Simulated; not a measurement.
# BeHBr (singlet): one geometry, many settings

Aim: run BeHBr (singlet) at one geometry under a spread of methods and options, and see what each costs and gives.

Program: an electronic-structure code, Gaussian basis. Level of theory: the settings change from run to run. These are calculated values, not measurements.

32 further runs of the same task are left out: 12 for a known fault of the program, 1 for a mislabelled method, 9 that didn't finish, 10 set aside as unsound or not needed.

### Step 1. The system

The geometry is a PBE0/def2-TZVP stationary point (not a proven minimum). No spin-orbit coupling is included. The filled d shell of Br may be among the frozen orbitals whatever the setting's name suggests; the logs give the count.

3 atoms, charge 0, spin multiplicity 1.

Atoms are counted from 1 here; the program's logs count them from 0.

Bond lengths: Br1–Be2 1.957 Å, Be2–H3 1.331 Å. Angles: Br1–Be2–H3 180.0°.

### Step 2. HF/6-31G

in.yaml

```yaml
crystal:
  periodic: [false, false, false]
  atoms:
    - {symbol: Br, position_ang: [0.000000, 0.000000, 1.748400]}
    - {symbol: Be, position_ang: [0.000000, 0.000000, -0.208800]}
    - {symbol: H, position_ang: [0.000000, 0.000000, -1.539600]}
basis:
  gaussian: {orbitals: 6-31G}
magnetization: {spin_polarized: true, initial_magnetization: 0}
hamiltonian: {xc: hf}
output: {orbitals: {seedname: orbitals}}
```

Started as:

```bash
$ dft run in.yaml --threads 1 --pin off --events-out ev --progress --plain --max-ram 2393MiB
```

Output:

```text
Functional definition: HF
  name "HF"
  cite "Fock, Z. Phys. 61, 126 (1930) doi:10.1007/BF01340294"
  parent pbe
  exchange = exact_x
  correlation = 0
416 factors; integrals over basis functions are off by at most 3.4e-4 eV
mean field evaluation 1: about -70403.9090 eV, gradient 8.4e0 eV
mean field evaluation 2: about -70403.9091 eV, gradient 8.4e0 eV
mean field evaluation 4: about -70404.6382 eV, gradient 1.1e0 eV
mean field evaluation 8: about -70404.6445 eV, gradient 7.7e-4 eV
mean field -70404.64449207 eV, -2587.3229631014 hartree, gradient 1.6e-5 eV, S^2 0.000000; 0 other end points of the search recorded, 0 dependent functions left out
reference -70404.64449207 eV, -2587.3229631014 hartree; 20, 20 occupied and 20, 20 virtual orbitals, 416 factors
Total energy: -70404.64449207 eV, -2587.3229631014 hartree
```

It took 0.39 s on 1 thread of Arm Neoverse V2, shared host.

From the report: ⟨S²⟩ of the determinant 0.000 (pure singlet: 0.00).

### Step 3. CCSD on RHF/x2c-TZVPPall

in.yaml

```yaml
crystal:
  periodic: [false, false, false]
  atoms:
    - {symbol: Br, position_ang: [0.000000, 0.000000, 1.748400]}
    - {symbol: Be, position_ang: [0.000000, 0.000000, -0.208800]}
    - {symbol: H, position_ang: [0.000000, 0.000000, -1.539600]}
basis:
  gaussian: {orbitals: x2c-TZVPPall}
magnetization: {spin_polarized: false}
correlation: {method: ccsd, electrons: outside_noble_gas, diis_vectors: 4}
scf: {omitted_lower_state_checks: [cluster_reference]}
```

Launched as before.

Output, cut to the lines that bear on the results:

```text
Functional definition: HF
  name "HF"
  cite "Fock, Z. Phys. 61, 126 (1930) doi:10.1007/BF01340294"
  parent pbe
[...]
545 factors; integrals over basis functions are off by at most 1.1e-3 eV
[...]
mean field -71286.58528560 eV, -2619.7336894627 hartree, gradient 3.2e-6 eV, S^2 0.000000; 0 other end points of the search recorded, 0 dependent functions left out
15 core orbitals not correlated: weight in the atoms' cores, before any rotation towards them, 1.000 or more for the frozen orbitals, at most 0.000 for the correlated occupied ones
reference -71286.58528560 eV, -2619.7336894627 hartree; 5, 5 occupied and 61, 61 virtual orbitals, 545 factors
second order -5.54861281 eV of doubles, -0.00000000 eV of singles
cycle   1  -6.00065426 eV  change   -4.5e-1 eV  update   5.0e-2
[...]
cycle   9  -6.17069551 eV  change   -1.1e-5 eV  update   4.6e-6
Total energy: -71292.75598111 eV, -2619.9604583402 hartree
Relativity: scalar
Checks for a lower state left out: cluster_reference
```

Wall time 1 s (1 thread of Arm Neoverse V2, shared host).

From the report: correlation -6.1707 eV; T1 0.009; largest double amplitude 0.03.

### Step 4. CASCI(4,2)/cc-pVDZ

in.yaml

```yaml
crystal:
  periodic: [false, false, false]
  atoms:
    - {symbol: Br, position_ang: [0.000000, 0.000000, 1.748400]}
    - {symbol: Be, position_ang: [0.000000, 0.000000, -0.208800]}
    - {symbol: H, position_ang: [0.000000, 0.000000, -1.539600]}
basis:
  gaussian: {orbitals: cc-pVDZ}
correlation: {active_space: {window: {electrons: 4, orbitals: 2}, fixed_orbitals: true}}
output: {forces: true}
```

The command is unchanged.

Output, cut to the lines that bear on the results:

```text
Functional definition: HF
  name "HF"
  cite "Fock, Z. Phys. 61, 126 (1930) doi:10.1007/BF01340294"
  parent pbe
[...]
489 factors; integrals over basis functions are off by at most 7.8e-4 eV
[...]
mean field -70414.05622734 eV, -2587.6688379934 hartree, gradient 6.1e-6 eV, S^2 0.000000; 0 other end points of the search recorded, 0 dependent functions left out
reference -70414.05622734 eV, -2587.6688379934 hartree; 20, 20 occupied and 26, 26 virtual orbitals, 489 factors
state -70414.05622734 eV, -2587.6688379934 hartree
[...]
Total energy: -70414.05622734 eV, -2587.6688379934 hartree
Atom 0 at     0.000000     0.000000     1.748400 Å, force     0.000000    -0.000000     0.248074 eV/Å
Atom 1 at     0.000000     0.000000    -0.208800 Å, force    -0.000000     0.000000    -0.260275 eV/Å
Atom 2 at     0.000000     0.000000    -1.539600 Å, force     0.000000    -0.000000     0.012201 eV/Å
Dipole moment:    -0.000000    -0.000000    -0.118987 e Å
```

Run time: 0.6 s. Hardware: 1 thread of Arm Neoverse V2, shared host.

From the report: 1 determinant; active occupations 2.00, 2.00. With so small a space the active step adds no correlation: the energy is the mean field's.

### Step 5. BCCD(T) on UHF/cc-pVDZ

Edit in.yaml of step 4 so:

```diff
@@ -8,3 +8,3 @@
   gaussian: {orbitals: cc-pVDZ}
-correlation: {active_space: {window: {electrons: 4, orbitals: 2}, fixed_orbitals: true}}
-output: {forces: true}
+magnetization: {spin_polarized: true, initial_magnetization: 0}
+correlation: {method: bccd_t, electrons: outside_noble_gas}
```

The command is unchanged.

Output, cut to the lines that bear on the results:

```text
Functional definition: HF
  name "HF"
  cite "Fock, Z. Phys. 61, 126 (1930) doi:10.1007/BF01340294"
  parent pbe
[...]
489 factors; integrals over basis functions are off by at most 7.8e-4 eV
[...]
mean field -70414.05622735 eV, -2587.6688379934 hartree, gradient 4.3e-6 eV, S^2 0.000000; 0 other end points of the search recorded, 0 dependent functions left out
15 core orbitals not correlated: weight in the atoms' cores, before any rotation towards them, 1.000 or more for the frozen orbitals, at most 0.000 for the correlated occupied ones
reference -70414.05622735 eV, -2587.6688379934 hartree; 5, 5 occupied and 26, 26 virtual orbitals, 489 factors
second order -4.22586530 eV of doubles, -0.00000000 eV of singles
cycle   1  -4.63156887 eV  change   -4.1e-1 eV  update   5.0e-2
[...]
cycle   8  -4.76408714 eV  change   -4.5e-6 eV  update   8.5e-6
perturbative correction -0.09778559 eV, -0.0035935540 hartree
Total energy: -70418.91810007 eV, -2587.8475085207 hartree
```

Run time: 0.93 s. Hardware: 1 thread of Arm Neoverse V2, shared host.

From the report: ⟨S²⟩ of the determinant 0.000 (pure singlet: 0.00); correlation -4.8619 eV; largest double amplitude 0.03.

### Step 6. NEVPT2(2,3)/cc-pVDZ

Edit in.yaml of step 5 so:

```diff
@@ -8,3 +8,2 @@
   gaussian: {orbitals: cc-pVDZ}
-magnetization: {spin_polarized: true, initial_magnetization: 0}
-correlation: {method: bccd_t, electrons: outside_noble_gas}
+correlation: {method: sc_nevpt2, electrons: valence, active_space: {window: {electrons: 2, orbitals: 3}}}
```

The command is unchanged.

Output, cut to the lines that bear on the results:

```text
Functional definition: HF
  name "HF"
  cite "Fock, Z. Phys. 61, 126 (1930) doi:10.1007/BF01340294"
  parent pbe
[...]
489 factors; integrals over basis functions are off by at most 7.8e-4 eV
[...]
mean field -70414.05622734 eV, -2587.6688379934 hartree, gradient 6.1e-6 eV, S^2 0.000000; 0 other end points of the search recorded, 0 dependent functions left out
reference -70414.05622734 eV, -2587.6688379934 hartree; 20, 20 occupied and 26, 26 virtual orbitals, 489 factors
state -70414.58620607 eV, -2587.6883143524 hartree
state -70414.58620607 eV, -2587.6883143524 hartree; corrected -70418.71652674 eV, -2587.8401008372 hartree
state -70414.36121398 eV, -2587.6800460454 hartree
state -70414.36121398 eV, -2587.6800460454 hartree; corrected -70418.75987714 eV, -2587.8416939350 hartree
state -70414.36121398 eV, -2587.6800460454 hartree; corrected -70418.75987714 eV, -2587.8416939350 hartree
WARN: the results are in doubt because another end's mean lies 0.225 eV lower, and its corrected mean 0.043 eV higher
Total energy: -70418.75987714 eV, -2587.8416939350 hartree
In doubt: another end's mean lies 0.225 eV lower, and its corrected mean 0.043 eV higher
```

Wall time 6.5 s (1 thread of Arm Neoverse V2, shared host).

From the report: 5 determinants; active occupations 1.98, 0.01, 0.00. Mind the lines of doubt at the end of the log.

### Step 7. CCSDT/cc-pVDZ

Edit in.yaml of step 6 so:

```diff
@@ -8,2 +8,6 @@
   gaussian: {orbitals: cc-pVDZ}
-correlation: {method: sc_nevpt2, electrons: valence, active_space: {window: {electrons: 2, orbitals: 3}}}
+magnetization: {spin_polarized: false}
+hamiltonian: {xc: {name: PBE0}}
+correlation: {method: ccsdt, electrons: valence}
+scf: {lower_state_search: full}
+output: {forces: true}
```

Same command.

Output, cut to the lines that bear on the results:

```text
Functional definition: PBE0
  name "PBE0"
  cite "Adamo & Barone, J. Chem. Phys. 110, 6158 (1999) doi:10.1063/1.478522"
  cite "Perdew, Burke & Ernzerhof, Phys. Rev. Lett. 77, 3865 (1996) doi:10.1103/PhysRevLett.77.3865"
  parent pbe
[...]
837 factors; integrals over basis functions are off by at most 2.1e-7 eV
[...]
mean field -70455.63991592 eV, -2589.1970103623 hartree, gradient 7.5e-6 eV, S^2 0.000000; 0 other end points of the search recorded, 0 dependent functions left out
9 core orbitals not correlated: weight in the atoms' cores, before any rotation towards them, 1.000 or more for the frozen orbitals, at most 0.000 for the correlated occupied ones
reference -70413.86773992 eV, -2587.6619112084 hartree; 11, 11 occupied and 26, 26 virtual orbitals, 837 factors
second order -4.76341440 eV of doubles, -0.13514255 eV of singles
cycle   1  -5.15270029 eV  change   -2.6e-1 eV  update   6.0e-2
[...]
cycle  11  -5.41081192 eV  change   -1.8e-6 eV  update   1.4e-6
[...]
Total energy: -70419.27855184 eV, -2587.8607548789 hartree
Atom 0 at     0.000000     0.000000     1.748400 Å, force     0.000000    -0.000000     0.135183 eV/Å
Atom 1 at     0.000000     0.000000    -0.208800 Å, force     0.000000     0.000000    -0.102649 eV/Å
Atom 2 at     0.000000     0.000000    -1.539600 Å, force    -0.000000     0.000000    -0.032534 eV/Å
Dipole moment:     0.000000    -0.000000    -0.034053 e Å
```

Wall time 56 s (1 thread of Arm Neoverse V2, shared host); peak memory 0.65 GiB.

From the report: correlation -5.4108 eV; T1 0.007; largest double amplitude 0.03. The orbitals are Kohn-Sham ones, so correlation energy and T1 don't compare with those on Hartree-Fock orbitals.

### Step 8. All runs side by side

Where basis and cores are those of an earlier RCCSDT(Q)/cc-pVDZ run (-70418.9369 eV), and the state is the same kind, the miss against it is given. † marks a result that the program doubts.

```tsv
level	correlated	functions	energy (eV)	from RCCSDT(Q) (meV)	time
HF/6-31G		40	-70404.6445		0.39 s
CCSD on RHF/x2c-TZVPPall	outside noble gas	81	-71292.7560		1 s
CASCI(4,2)/cc-pVDZ		46	-70414.0562	4880.7	0.6 s
BCCD(T) on UHF/cc-pVDZ	outside noble gas	46	-70418.9181	18.8	0.93 s
NEVPT2(2,3)/cc-pVDZ †	valence	46	-70418.7599		6.5 s
CCSDT/cc-pVDZ (on PBE0 orbitals)	valence	46	-70419.2786		56 s
```

### Step 9. Summary of results

| quantity | value |
| --- | --- |
| runs | 6 |
| quickest | HF/6-31G, 0.39 s |
| slowest | CCSDT/cc-pVDZ (on PBE0 orbitals), 56 s |

What this shows: Total energies in different bases, with other cores or another treatment of relativity can't be set against each other. CCSDT/cc-pVDZ (on PBE0 orbitals) took 142 times as long as HF/6-31G; the jobs differ in more than the method. Hartree-Fock, CASSCF and CASCI lack dynamic correlation by design.
